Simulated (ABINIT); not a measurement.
# MgSi (P4/mmm) in ABINIT: a series of runs, part 2 of 2

ABINIT 10.8.3 (patched build). Earlier steps stand in the parts before.

## (3) Relaxation of cell and atoms, PBE+D4

run.py reads:

```python
import json, os
import numpy as np
from ase.constraints import FixSymmetry
from ase.optimize import BFGS
from ase.filters import FrechetCellFilter
from ase.units import GPa
from ase.calculators.mixing import SumCalculator
from dftd4.ase import DFTD4
from ase.calculators.abinit import Abinit, AbinitProfile
from ase import Atoms

atoms = Atoms(['Si', 'Mg'],
              cell=[[2.908394, 0.0, 0.0], [0.0, 2.908394, 0.0], [0.0, 0.0, 4.103427]],
              scaled_positions=[[0.5, 0.5, 0.5], [0.0, 0.0, 0.0]],
              pbc=True)

profile = AbinitProfile(command='abinit', pp_paths=[os.path.abspath('pseudos')])
params = dict(
    pps='pawxml', xc='PBE',
    chksymtnons=0,
    tolsym=1e-05,
    ecut=517.0163,
    pawecutdg=1034.0327,
    pawxcdev=0,
    kptopt=1,
    ngkpt=[9, 9, 7],
    nshiftk=1,
    shiftk=[0.0, 0.0, 0.0],
    ixc=11,
    nband=11,
    occopt=3,
    tsmear=0.05,
    nstep=100,
    tolvrs=1e-09,
    prtwf=0,
    prtden=0,
    ecutsm=0.5,
)

atoms.calc = SumCalculator([Abinit(profile=profile, directory='run', **params), DFTD4(method='pbe')])
atoms.set_constraint(FixSymmetry(atoms, symprec=1e-4))
opt = BFGS(FrechetCellFilter(atoms), trajectory='opt.traj')
converged = opt.run(fmax=0.05, steps=30)
print('converged', converged)
print('cell (A)', np.round(atoms.cell[:], 5).tolist())
energy = atoms.get_potential_energy()
forces = atoms.get_forces()
stress = atoms.get_stress()
print(f'energy {energy:.6f} eV')
print('forces (eV/A)')
print(np.round(forces, 5))
print('stress (GPa, Voigt, tension positive)', np.round(stress / GPa, 4))
json.dump(dict(energy=energy, forces=forces.tolist(), stress=stress.tolist(), cell=atoms.cell.tolist(), frac=atoms.get_scaled_positions(wrap=False).tolist()), open('results.json', 'w'))
```

Potentials or basis: JTH PAW PBE v2.0.

Launch:

```sh
> python run.py
```

Output:

```text
Step          Energy          fmax
BFGS:    0    -1838.649998        0.690834
BFGS:    1    -1838.656472        0.627650
BFGS:    2    -1838.680261        0.222643
BFGS:    3    -1838.682184        0.167603
BFGS:    4    -1838.683268        0.121619
BFGS:    5    -1838.685434        0.091105
BFGS:    6    -1838.686765        0.043480
converged True
cell (A) [[2.9699, 0.0, 0.0], [-0.0, 2.9699, 0.0], [-0.0, 0.0, 3.88369]]
energy -1838.686765 eV
forces (eV/A)
[[0. 0. 0.]
 [0. 0. 0.]]
stress (GPa, Voigt, tension positive) [0.4067 0.4067 0.2527 0.     0.     0.    ]
```

abinit.in:

```text
chksymtnons 0
ecut 517.0163 eV
ecutsm 0.5
ixc 11
kptopt 1
natom 2
nband 11
ngkpt
9 9 7
nshiftk 1
nsppol 1
nstep 100
occopt 3
pawecutdg 1034.0327 eV
pawxcdev 0
prtden 0
prtwf 0
shiftk
0.0 0.0 0.0
tolsym 1e-05
tolvrs 1e-09
tsmear 0.05 eV
#Definition of the unit cell
acell
1.00000000000000 1.00000000000000 1.00000000000000 Angstrom
rprim
2.96989918503720 0.00000000000000 0.00000000000000
-0.00000000000000 2.96989918503720 0.00000000000000
-0.00000000000000 0.00000000000000 3.88369120932712
chkprim 0 # Allow non-primitive cells
#Definition of the atom types
ntypat 2
znucl 12 14
#Enumerate different atomic species
typat
 2 1
pseudos "./pseudos/Mg.GGA_PBE-JTH.xml,
./pseudos/Si.GGA_PBE-JTH.xml"
#Definition of the atoms
xcart
2.80614804053330 2.80614804053330 3.66955637147434
-0.00000000000000 -0.00000000000000 -0.00000000000000
chkexit 1 # abinit.exit file in the running directory terminates after the current SCF
```

abinit.abo:

```text
.Version 10.8.3 of ABINIT
 Symmetries : space group P4/m m m (#123); Bravais tP (primitive tetrag.)
================================================================================
 Values of the parameters that define the memory need of the present run
     intxc =       0    ionmov =       0      iscf =      17    lmnmax =       8
     lnmax =       4     mgfft =      30  mpssoang =       2    mqgrid =    3001
     natom =       2  nloc_mem =       2    nspden =       1   nspinor =       1
    nsppol =       1      nsym =      16    n1xccc =       1    ntypat =       2
    occopt =       3   xclevel =       2
       mpw =         942          nfft =       17280          nkpt =          60
 PAW method is used; the additional fine FFT grid is defined by:
   mgfftf=        45    nfftf =     46080
================================================================================
================================================================================

--------------------------------------------------------------------------------
------------- Echo of variables that govern the present computation ------------
--------------------------------------------------------------------------------
 -outvars: echo values of preprocessed input variables --------
            acell      1.8897261259E+00  1.8897261259E+00  1.8897261259E+00 Bohr
              amu      2.43050000E+01  2.80855000E+01
          chkexit           1
          chkprim           0
      chksymtnons           0
             ecut      1.89999986E+01 Hartree
           ecutsm      5.00000000E-01 Hartree
                       outvar_i_n : Printing only first  50 k-points.
              ixc          11
                       outvar_i_n : Printing only first  50 k-points.
         kptrlatt        9    0    0      0    9    0      0    0    7
          kptrlen      5.05106647E+01
            natom           2
            nband          11
            ngfft          24      24      30
          ngfftdg          32      32      45
             nkpt          60
            nstep         100
             nsym          16
           ntypat           2
                       prtocc : prtvol=0, do not print more k-points.
           occopt           3
        pawecutdg      3.80000008E+01 Hartree
         pawxcdev           0
           prtden           0
            prtwf           0
            rprim      2.9698991850E+00  0.0000000000E+00  0.0000000000E+00
                      -0.0000000000E+00  2.9698991850E+00  0.0000000000E+00
                      -0.0000000000E+00  0.0000000000E+00  3.8836912093E+00
          spgroup         123
           tolvrs      1.00000000E-09
           tsmear      1.83746611E-03 Hartree
            typat      2  1
           useylm           1
                       outvars : Printing only first  50 k-points.
           xangst      1.4849495925E+00  1.4849495925E+00  1.9418456046E+00
                      -5.5676546888E-11 -5.5676546888E-11 -7.2806065322E-11
            xcart      2.8061480405E+00  2.8061480405E+00  3.6695563715E+00
                      -1.0521342525E-10 -1.0521342525E-10 -1.3758352376E-10
             xred      4.9999999998E-01  4.9999999998E-01  4.9999999998E-01
                      -1.8746948438E-11 -1.8746948438E-11 -1.8746615371E-11
[... 149 lines left out ...]
    1      1.48494959246292     1.48494959246292     1.94184560459075
    2     -0.00000000005568    -0.00000000005568    -0.00000000007281

 cartesian forces (hartree/bohr) at end:
    1     -0.00000000000000    -0.00000000000000    -0.00000000000000
    2     -0.00000000000000    -0.00000000000000    -0.00000000000000
 frms,max,avg= 0.0000000E+00 0.0000000E+00   0.000E+00  0.000E+00  0.000E+00 h/b

 cartesian forces (eV/Angstrom) at end:
    1     -0.00000000000000    -0.00000000000000    -0.00000000000000
    2     -0.00000000000000    -0.00000000000000    -0.00000000000000
 frms,max,avg= 0.0000000E+00 0.0000000E+00   0.000E+00  0.000E+00  0.000E+00 e/A
 length scales=  1.889726125908  1.889726125908  1.889726125908 bohr
              =  1.000000000000  1.000000000000  1.000000000000 angstroms
 Fermi (or HOMO) energy (hartree) =   0.25345   Average Vxc (hartree)=  -0.36246
 Eigenvalues (hartree) for nkpt=  60  k points:
 kpt#   1, nband= 11, wtk=  0.00176, kpt=  0.0000  0.0000  0.0000 (reduced coord)
  -2.53626   -1.31407   -1.31399   -1.31399   -0.15498    0.18096    0.26005    0.39482
   0.39482    0.44291    0.53999
      occupation numbers for kpt#   1
   2.00000    2.00000    2.00000    2.00000    2.00000    2.00000    0.05362    0.00000
   0.00000    0.00000    0.00000
 prteigrs : prtvol=0 or 1, do not print more k-points.

--- !EnergyTerms
iteration_state     : {dtset: 1, }
comment             : Components of total free energy in Hartree
kinetic             :  4.97213963068756E+00
hartree             :  1.59824400876307E+01
xc                  : -3.60368886116974E+00
Ewald energy        : -3.18261501445698E+01
psp_core            :  9.89118408164704E-01
local_psp           : -4.67530396978382E+01
PAW spherical_terms : -7.31430753685800E+00
internal            : -6.75534881139528E+01
'-kT*entropy'       : -2.73091805228350E-04
total_energy        : -6.75537612057580E+01
total_energy_eV     : -1.83823148853865E+03
...

--- !EnergyTermsDC
iteration_state     : {dtset: 1, }
comment             : '"Double-counting" decomposition of free energy'
band_energy         : -1.24217161737051E+01
Ewald energy        : -3.18261501445698E+01
psp_core            :  9.89118408164704E-01
xc_dc               : -1.63098408985022E+01
PAW spherical_terms : -7.98489813195651E+00
internal            : -6.75534869405690E+01
'-kT*entropy'       : -2.73091805228350E-04
total_energy_dc     : -6.75537600323742E+01
total_energy_dc_eV  : -1.83823145660925E+03
...

--- !EnergyTermsWithPAWCore
iteration_state     : {dtset: 1, }
comment             : 'Components of total free energy, including PAW core contributions'
Total energy        : -4.90362420116521E+02
Total energy DC     : -4.90362418943137E+02
Total energy (eV)   : -1.33434412143047E+04
Total energy DC (eV): -1.33434411823753E+04
...

 Cartesian components of stress tensor (hartree/bohr^3)
  sigma(1 1)= -5.78295187E-05  sigma(3 2)=  0.00000000E+00
  sigma(2 2)= -5.78295187E-05  sigma(3 1)=  0.00000000E+00
  sigma(3 3)= -6.78447483E-05  sigma(2 1)=  0.00000000E+00

-Cartesian components of stress tensor (GPa)         [Pressure=  1.7996E+00 GPa]
- sigma(1 1)= -1.70140318E+00  sigma(3 2)=  0.00000000E+00
- sigma(2 2)= -1.70140318E+00  sigma(3 1)=  0.00000000E+00
- sigma(3 3)= -1.99606141E+00  sigma(2 1)=  0.00000000E+00

== END DATASET(S) ==============================================================
================================================================================

 -outvars: echo values of variables after computation  --------
            acell      1.8897261259E+00  1.8897261259E+00  1.8897261259E+00 Bohr
           etotal     -6.7553760032E+01
            fcart     -0.0000000000E+00 -0.0000000000E+00 -0.0000000000E+00
                      -0.0000000000E+00 -0.0000000000E+00 -0.0000000000E+00
            rprim      2.9698991850E+00  0.0000000000E+00  0.0000000000E+00
                      -0.0000000000E+00  2.9698991850E+00  0.0000000000E+00
                      -0.0000000000E+00  0.0000000000E+00  3.8836912093E+00
           strten     -5.7829518700E-05 -5.7829518700E-05 -6.7844748280E-05
                       0.0000000000E+00  0.0000000000E+00  0.0000000000E+00
           xangst      1.4849495925E+00  1.4849495925E+00  1.9418456046E+00
                      -5.5676546888E-11 -5.5676546888E-11 -7.2806065322E-11
             xred      4.9999999998E-01  4.9999999998E-01  4.9999999998E-01
                      -1.8746948438E-11 -1.8746948438E-11 -1.8746615371E-11
 Calculation completed.
```

Hardware: 1 thread of Arm Neoverse V2, shared host.

Results:

- Free energy: -1838.6867 eV
- Relaxed volume: 17.13 Å³/atom
- Relaxed cell: a = 2.970 Å, b = 2.970 Å, c = 3.884 Å, α = 90.00°, β = 90.00°, γ = 90.00°
- Space group after relaxing (to 0.05 Å): P4/mmm (No. 123)
- Energy gained by relaxing: 18.4 meV/atom
- Ionic steps: 7
- Pressure after relaxing: -0.4 GPa
- Band gap on the k mesh: none (metal or under the smearing width)
- Valence electrons inside the program's atomic spheres: Si 1.46; Mg 8.24
- Dispersion energy per atom: -0.228 eV

Stress tensor (GPa, compression positive):
```
-0.41  0.00  0.00
 0.00 -0.41  0.00
 0.00  0.00 -0.25
```

Step by step:
| step | energy change (eV) | largest force (eV/Å) | pressure (GPa) | volume (Å³) |
| --- | --- | --- | --- | --- |
| 1 | 0.0000 | 0.0000 | -1.95 | 34.71 |
| 2 | -0.0065 | 0.0000 | -1.65 | 34.55 |
| 3 | -0.0303 | 0.0000 | 1.88 | 33.07 |
| 4 | -0.0322 | 0.0000 | 1.18 | 33.35 |
| 5 | -0.0333 | 0.0000 | 0.67 | 33.59 |
| 6 | -0.0354 | 0.0000 | 0.04 | 33.96 |
| 7 | -0.0368 | 0.0000 | -0.36 | 34.26 |

Final structure:
```cif
data_structure
_symmetry_space_group_name_H-M 'P 1'
_symmetry_Int_Tables_number 1
_cell_length_a 2.9699
_cell_length_b 2.9699
_cell_length_c 3.8837
_cell_angle_alpha 90.000
_cell_angle_beta 90.000
_cell_angle_gamma 90.000
_cell_volume 34.26
loop_
_atom_site_label
_atom_site_type_symbol
_atom_site_fract_x
_atom_site_fract_y
_atom_site_fract_z
_atom_site_occupancy
Si1 Si 0.50000 0.50000 0.50000 1
Mg1 Mg 0.00000 0.00000 0.00000 1
```

Caveat: the log and the count of SCF iterations are those of the last ABINIT call alone; pairwise dispersion overbinds metals, which lowers pressure and volume.
